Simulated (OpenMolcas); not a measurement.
# Ir⁴⁺ among point charges: CASSCF and CASPT2 levels and susceptibility, part 2 of 2

Aim: the splitting of the states of Ir⁴⁺ in the field of 6 point charges, its lowest levels with spin-orbit coupling and its magnetic susceptibility.

OpenMolcas 26.06; ANO-RCC-VTZP, DKH2, active space 5 electrons in 5 orbitals (5d), orbitals: per spin and parity. Surroundings: 6 point charges of -0.85 e arranged as an octahedron (Oh), 1.8 Å from the ion.

### Step 7. CASPT2: IPEA 0.25, imaginary shift 0.1 (closed shells correlated: 5s 5p)

a.inp reads:

```
>>> COPY JOB001 $Project.JobIph
&CASPT2
Multistate=1 1
Frozen=14 16
IPEA=0.25
Imaginary=0.1
MaxIter=60
WThr=0.0 0.3 0.05
PrWF=0.5
NoMix
>>> COPY JOB002 $Project.JobIph
&CASPT2
Multistate=24 1 2 3 4 5 6 7 8 9 10 11 12 13 14 15 16 17 18 19 20 21 22
23 24
NoMult
Frozen=14 16
IPEA=0.25
Imaginary=0.1
MaxIter=60
WThr=0.0 0.3 0.05
PrWF=0.5
NoMix
>>> COPY JOB003 $Project.JobIph
&CASPT2
Multistate=75 1 2 3 4 5 6 7 8 9 10 11 12 13 14 15 16 17 18 19 20 21 22
23 24 25 26 27 28 29 30 31 32 33 34 35 36 37 38 39 40 41 42 43 44 45 46
47 48 49 50 51 52 53 54 55 56 57 58 59 60 61 62 63 64 65 66 67 68 69 70
71 72 73 74 75
NoMult
Frozen=14 16
IPEA=0.25
Imaginary=0.1
MaxIter=60
WThr=0.0 0.3 0.05
PrWF=0.5
NoMix
```

The log of the run:

```text
Orbital specifications:
      -----------------------

      Symmetry species                           1   2
                                                ag  au
      Frozen orbitals                           14  16
      Inactive orbitals                          1   3
      Active orbitals                            5   0
      Secondary orbitals                        22  23
      Deleted orbitals                           0   0
      Number of basis functions                 42  42
Type of calculation                        SS-CASPT2
      Fock operator                              state-specific
      IPEA shift                                 0.25
      Real shift                                 0.00
      Imaginary shift                            0.10
      The input orbitals will be transformed to quasi-canonical
Reference energy:      -17813.3249001645
      E2 (Non-variational):      -0.2879159241
      Shift correction:          -0.0000830155
      E2 (Variational):          -0.2879989396
      Total energy:          -17813.6128991041
      Residual norm:              0.0000001017
      Reference weight:           0.95670
      Contributions to the CASPT2 correlation energy
      Active & Virtual Only:         -0.0518935631
      One Inactive Excited:          -0.1508228979
      Two Inactive Excited:          -0.0851994631
::    CASPT2 Root  1     Total energy: -17813.61289910
Orbital specifications:
      -----------------------

      Symmetry species                           1   2
                                                ag  au
      Frozen orbitals                           14  16
      Inactive orbitals                          1   3
      Active orbitals                            5   0
      Secondary orbitals                        22  23
      Deleted orbitals                           0   0
      Number of basis functions                 42  42
Type of calculation                        SS-CASPT2
      Fock operator                              state-specific
      IPEA shift                                 0.25
      Real shift                                 0.00
      Imaginary shift                            0.10
      The input orbitals will be transformed to quasi-canonical
Reference energy:      -17813.2179006262
      E2 (Non-variational):      -0.3028181069
      Shift correction:          -0.0001156296
      E2 (Variational):          -0.3029337365
      Total energy:          -17813.5208343627
      Residual norm:              0.0000000485
      Reference weight:           0.95205
      Contributions to the CASPT2 correlation energy
      Active & Virtual Only:         -0.0655769742
      One Inactive Excited:          -0.1491712624
      Two Inactive Excited:          -0.0880698703
Reference energy:      -17813.2179006262
      E2 (Non-variational):      -0.3023245623
      Shift correction:          -0.0001188900
      E2 (Variational):          -0.3024434523
      Total energy:          -17813.5203440785
      Residual norm:              0.0000000503
      Reference weight:           0.95215
      Contributions to the CASPT2 correlation energy
      Active & Virtual Only:         -0.0653528055
      One Inactive Excited:          -0.1489750802
      Two Inactive Excited:          -0.0879966766
::    CASPT2 Root  1     Total energy: -17813.52083436
::    CASPT2 Root  2     Total energy: -17813.52034408
::    CASPT2 Root  3     Total energy: -17813.52074579
::    CASPT2 Root  4     Total energy: -17813.50866018
::    CASPT2 Root  5     Total energy: -17813.50863064
::    CASPT2 Root  6     Total energy: -17813.50866163
::    CASPT2 Root  7     Total energy: -17813.50186717
::    CASPT2 Root  8     Total energy: -17813.50189261
::    CASPT2 Root  9     Total energy: -17813.49962867
::    CASPT2 Root 10     Total energy: -17813.48849365
::    CASPT2 Root 11     Total energy: -17813.48836196
::    CASPT2 Root 12     Total energy: -17813.48837325
::    CASPT2 Root 13     Total energy: -17813.48069804
::    CASPT2 Root 14     Total energy: -17813.48083536
::    CASPT2 Root 15     Total energy: -17813.46202965
::    CASPT2 Root 16     Total energy: -17813.46288633
::    CASPT2 Root 17     Total energy: -17813.46273195
::    CASPT2 Root 18     Total energy: -17813.42943173
::    CASPT2 Root 19     Total energy: -17813.42714208
::    CASPT2 Root 20     Total energy: -17813.42698868
::    CASPT2 Root 21     Total energy: -17813.42724995
::    CASPT2 Root 22     Total energy: -17813.41352176
::    CASPT2 Root 23     Total energy: -17813.41355359
::    CASPT2 Root 24     Total energy: -17813.41348981
Orbital specifications:
      -----------------------

      Symmetry species                           1   2
                                                ag  au
      Frozen orbitals                           14  16
      Inactive orbitals                          1   3
      Active orbitals                            5   0
      Secondary orbitals                        22  23
      Deleted orbitals                           0   0
      Number of basis functions                 42  42
Type of calculation                        SS-CASPT2
      Fock operator                              state-specific
      IPEA shift                                 0.25
      Real shift                                 0.00
      Imaginary shift                            0.10
      The input orbitals will be transformed to quasi-canonical
Reference energy:      -17813.1772507441
      E2 (Non-variational):      -0.3038638185
      Shift correction:          -0.0000999496
      E2 (Variational):          -0.3039637681
      Total energy:          -17813.4812145122
      Residual norm:              0.0000004333
      Reference weight:           0.95288
      Contributions to the CASPT2 correlation energy
      Active & Virtual Only:         -0.0675644294
      One Inactive Excited:          -0.1492102827
      Two Inactive Excited:          -0.0870891064
Reference energy:      -17813.1772507440
      E2 (Non-variational):      -0.3037309553
      Shift correction:          -0.0000996656
      E2 (Variational):          -0.3038306208
      Total energy:          -17813.4810813649
      Residual norm:              0.0000004370
      Reference weight:           0.95294
      Contributions to the CASPT2 correlation energy
      Active & Virtual Only:         -0.0674869669
      One Inactive Excited:          -0.1491773024
      Two Inactive Excited:          -0.0870666859
::    CASPT2 Root  1     Total energy: -17813.48121451
::    CASPT2 Root  2     Total energy: -17813.48108136
::    CASPT2 Root  3     Total energy: -17813.48114717
::    CASPT2 Root  4     Total energy: -17813.46720370
::    CASPT2 Root  5     Total energy: -17813.46393620
::    CASPT2 Root  6     Total energy: -17813.46411943
::    CASPT2 Root  7     Total energy: -17813.46402981
::    CASPT2 Root  8     Total energy: -17813.46074923
::    CASPT2 Root  9     Total energy: -17813.46072603
::    CASPT2 Root 10     Total energy: -17813.46072864
::    CASPT2 Root 11     Total energy: -17813.45648095
::    CASPT2 Root 12     Total energy: -17813.45644314
::    CASPT2 Root 13     Total energy: -17813.44857917
::    CASPT2 Root 14     Total energy: -17813.44266835
::    CASPT2 Root 15     Total energy: -17813.44293154
::    CASPT2 Root 16     Total energy: -17813.44266881
::    CASPT2 Root 17     Total energy: -17813.44135374
::    CASPT2 Root 18     Total energy: -17813.44124008
::    CASPT2 Root 19     Total energy: -17813.43733674
::    CASPT2 Root 20     Total energy: -17813.43733481
::    CASPT2 Root 21     Total energy: -17813.43717652
::    CASPT2 Root 22     Total energy: -17813.42689255
::    CASPT2 Root 23     Total energy: -17813.42689151
::    CASPT2 Root 24     Total energy: -17813.42664249
::    CASPT2 Root 25     Total energy: -17813.41580263
::    CASPT2 Root 26     Total energy: -17813.41596440
::    CASPT2 Root 27     Total energy: -17813.41591629
::    CASPT2 Root 28     Total energy: -17813.41896819
::    CASPT2 Root 29     Total energy: -17813.41899619
::    CASPT2 Root 30     Total energy: -17813.42095450
```

This run: 11 s of run time, 1 thread, shared host.

SS-CASPT2: lowest energy less the reference's lowest, -0.2880 hartree; reference weights 0.940 to 0.957.

Spin-free states, with their symmetry labels:

```csv
state,degeneracy,E (cm-1),free-ion L (%)
6A1,1,0,S (100)
4T1,3,20248,G (68)
4T2,3,22880,G (90)
4E,2,24366,G (100)
4A1,1,24860,G (100)
4T2,3,27322,D (86)
2T2,3,28916,I (48)
4E,2,29000,D (100)
2A2,1,31976,I (71)
2T1,3,32673,I (76)
4T1,3,32998,P (69)
2T2,3,33396,I (73)
2E,2,34334,I (81)
2A1,1,36064,I (99)
2T2,3,37342,I (47)
2E,2,37662,D (61)
2T1,3,38543,F (52)
4A2,1,40266,F (100)
4T1,3,40772,F (96)
2T2,3,40842,G (45)
2A1,1,42127,G (97)
2E,2,42560,G (72)
2T1,3,43238,H (72)
2A2,1,43305,F (74)
```

With spin-orbit coupling:

| E (cm-1) | Degeneracy | Label | 2S+1 | g |
| --- | --- | --- | --- | --- |
| 0 | 2 | Γ7 | 6 | 3.19 3.19 3.19 |
| 160 | 4 | Γ8 | 6 |  |
| 14110 | 2 | Γ7 | 4 | 2.09 2.09 2.09 |
| 17560 | 4 | Γ8 | 4 |  |
| 20640 | 4 | Γ8 | 4 |  |
| 21630 | 2 | Γ7 | 4 | 2.49 2.49 2.49 |
| 21760 | 2 | Γ6 | 4 | 0.03 0.03 0.03 |
| 21980 | 4 | Γ8 | 4 |  |
| 23600 | 4 | Γ8 | 4 |  |
| 24150 | 2 | Γ6 | 4 | 2.49 2.49 2.49 |
| 24220 | 2 | Γ7 | 4 | 3.05 3.05 3.05 |
| 24680 | 4 | Γ8 | 4 |  |
| 25100 | 2 | Γ6 | 4 | 0.53 0.53 0.53 |
| 26100 | 4 | Γ8 | 4 |  |
| 26170 | 4 | Γ8 | 4 |  |
| 26780 | 4 | Γ8 | 4 |  |
| 27720 | 2 | Γ7 | 4 | 1.92 1.92 1.92 |
| 28880 | 2 | Γ6 | 4 | 2.80 2.80 2.80 |
| 30200 | 4 | Γ8 | 4 |  |
| 30700 | 2 | Γ6 | 4 | 1.09 1.09 1.09 |
| 31490 | 2 | Γ7 | 4 | 2.90 2.90 2.90 |
| 32180 | 2 | Γ7 | 4 | 2.15 2.15 2.15 |
| 33170 | 4 | Γ8 | 2 |  |
| 33650 | 4 | Γ8 | 4 |  |

Powder χT (cm³ K/mol): 1.01 at 2 K, 1.08 at 5 K, 1.21 at 10 K, 1.48 at 20 K, 2.25 at 50 K, 3.19 at 100 K, 3.60 at 150 K, 3.78 at 200 K, 3.87 at 250 K, 3.92 at 300 K.

A ligand-field fit to the states below 45000 cm-1 gives 10Dq = 6509 cm-1, B = 715 cm-1 and C = 3510 cm-1 (C/B = 4.91), with a deviation of 396 cm-1.

### Step 8. The methods side by side

A. CASSCF
B. SS-CASPT2, IPEA 0.25, imaginary shift 0.1 (closed shells correlated: 5s 5p)

```csv
method,ground state,first gap with spin-orbit (cm-1),χT at 300 K
A,6A1,98.8,4.09
B,6A1,162.8,3.92
```

### Step 9. Outcome

The summary covers parts 1 to 2.

| quantity | value |
| --- | --- |
| method | SS-CASPT2, IPEA 0.25, imaginary shift 0.1 (closed shells correlated: 5s 5p) |
| spin-free ground state | 6A1, 1-fold in its orbital part |
| lowest level | 2-fold Γ7, g = 3.19, 3.19, 3.19 |
| next level | 162.8 cm⁻¹ |
| χT at 300 K | 3.92 cm³ K/mol |
| effective moment at 300 K | 5.60 μB |

Cost by method:

```csv
method,time of its own steps,time with the reference
A. CASSCF,16 s,16 s
"B. SS-CASPT2, IPEA 0.25, imaginary shift 0.1, +5s 5p",11 s,27 s
```

Times are of one thread on a shared host.

In words: The spin-free ground state (6A1) comes to 100 % from free-ion S terms and keeps the highest spin of the shell. χT at 300 K is 3.92, against 4.39 cm³ K/mol for the spin alone, so spin-orbit coupling lowers it. An active space of the d shell alone favours high spin; real ions in strong fields can be low spin. A ligand-field fit to the states below 45000 cm-1 gives 10Dq = 6509 cm-1, B = 715 cm-1 and C = 3510 cm-1 (C/B = 4.91), with a deviation of 396 cm-1. CASPT2 does not keep the components of a term degenerate, and the means are used. The field of point charges can differ much from that of real complexes. With metal d orbitals alone active, the gaps between spin states are rough; where two lie within a few thousand cm-1, their order is open. Point charges carry no covalency, so the field is a model and not that of real ligands.

Time and hardware: of two timed runs behind this, the shorter took 11 s of wall time and the longer 16 s, on one thread (processor not recorded). Launch command: `OMP_NUM_THREADS=1 MOLCAS_MEM=1689 MOLCAS_PROJECT=a pymolcas a.inp > a.log`.
